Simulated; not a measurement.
This script for cell relaxations under several functionals of SnTe3, space group Fm-3m with the program through its Python package holds a mistake.

`lattice.py`
```python
"""How the lattice of SnTe3 depends on the functional."""

import dft as az
import numpy as np

def edges_and_angles(cell):
    cell = np.asarray(cell)
    a, b, c = np.linalg.norm(cell, axis=1)
    cosines = cell[1] @ cell[2] / (b * c), cell[0] @ cell[2] / (a * c), cell[0] @ cell[1] / (a * b)
    return (a, b, c, *np.degrees(np.arccos(cosines)))

lattice = az.Lattice.of(
    [0.0, 3.86122, 3.86122],
    [3.86122, 0.0, 3.86122],
    [3.86122, 3.86122, 0.0],
)
sites = [
    ("Sn", [0.0, 0.0, 0.0]),
    ("Te", [0.25, 0.25, 0.25]),
    ("Te", [0.75, 0.75, 0.75]),
    ("Te", [0.5, 0.5, 0.5]),
]
system = az.Crystal(lattice=lattice)
for symbol, position in sites:
    system = system.atom(symbol, position)

setup = system.calculation()
setup = setup.occupations("Fixed")
setup = setup.kpoints(4)
setup = setup.relax(cell=True)

levels = [("rpbe", "none"), ("pbesol", "none"), ("r2scan", "none"), ("pbe", "none")]
print("level            a       b       c    alpha   beta  gamma  V/atom  steps")
for name, dispersion in levels:
    seen = []
    run = setup.functional(name, dispersion=dispersion).session().plan()
    outcome = run.execute(on_event=lambda e: seen.append(e) if e["event"] == "relax_step" else None)
    cell = outcome.lattice.cell_ang
    label = name if dispersion == "none" else f"{name}+{dispersion}"
    print("{:13s} {:7.4f} {:7.4f} {:7.4f} {:6.2f} {:6.2f} {:6.2f}".format(label, *edges_and_angles(cell)), f"{abs(np.linalg.det(cell)) / len(outcome.lattice.sites):7.3f} {len(seen):5d}")
```

Running `python lattice.py` prints:
```text
level            a       b       c    alpha   beta  gamma  V/atom  steps
DeckWarning: basis.ecutwfc = 420 eV, auto-derived from the records' recommended cutoffs: set by Sn (normal level)
RunWarning: iter 1: σ=0 fill of 31 bands saw a band overlap (occupied 11.3668 eV > unoccupied 9.1339 eV) — on an unconverged iterate often a transient of an unconverged empty band; one that stands at the close is told there (band_overlap_at_count); if the run fails to converge, the spectrum is likely genuinely [...]
RunWarning: a fill by count may have filled part of one level: at k-index 7 the highest filled band, 10.359040 eV, and the lowest empty band, 10.359040 eV, stand 5.329e-15 eV apart, within the solve's uncertainty, 6.325e-6 eV. If they are one level, whatever splits it, however little, can move the result. A smearing [...]
RunWarning: the bands overlap at the fill by count (31 filled at each k-point of a channel): the highest filled level, 10.481979 eV at k-index 2, stands 2.0939 eV over the lowest empty one, 8.388091 eV at k-index 0, so that a fill of the lowest levels lies lower and no gap is reported. A metal, or a carrier in a [...]
rpbe           5.5639  5.5639  5.5639  60.00  60.00  60.00  30.448     5
pbesol         5.4063  5.4063  5.4063  60.00  60.00  60.00  27.934     4
DeckWarning: basis.ecutwfc = 500 eV, auto-derived from the records' recommended cutoffs: set by Sn (their level for a meta-GGA)
r2scan         5.5016  5.5016  5.5016  60.00  60.00  60.00  29.437     4
pbe            5.5096  5.5096  5.5096  60.00  60.00  60.00  29.566     4
```
(Warnings from the package without file and line, shortened, repeats left out.)

No error stopped it. What is wrong with the input all the same?

The fault: fixed occupations, though the bands overlap at this level of theory. Mended:

```diff
--- before
+++ after
@@ -27,3 +27,3 @@
 setup = system.calculation()
-setup = setup.occupations("Fixed")
+setup = setup.occupations("fermi_dirac", width=0.1)
 setup = setup.kpoints(4)
```

With that change:

Output of `python lattice.py`:
```text
level            a       b       c    alpha   beta  gamma  V/atom  steps
DeckWarning: basis.ecutwfc = 420 eV, auto-derived from the records' recommended cutoffs: set by Sn (normal level)
rpbe           5.5318  5.5318  5.5318  60.00  60.00  60.00  29.925     4
pbesol         5.3760  5.3760  5.3760  60.00  60.00  60.00  27.466     5
DeckWarning: basis.ecutwfc = 500 eV, auto-derived from the records' recommended cutoffs: set by Sn (their level for a meta-GGA)
r2scan         5.4766  5.4766  5.4766  60.00  60.00  60.00  29.037     4
pbe            5.4782  5.4782  5.4782  60.00  60.00  60.00  29.062     4
```
(Warnings from the package without file and line.)

What to keep in mind:
- Forces vanish by symmetry, so the ions can't move, and the end may be a saddle.
- The mesh is modest for a metal, so energies can be off by several to tens of meV an atom and pressures by half a GPa or more; differences at equal mesh fare better.
- Edges and angles are those of the cell as typed, here a primitive one, not of the conventional cell.
- The structure comes from a database of computed cells and needn't be a stable or known phase.
- Hardware and time: 38 s on 1 thread of Intel(R) Xeon(R) Processor @ 2.30GHz, with other jobs on the host, peak memory 0.88 GiB.
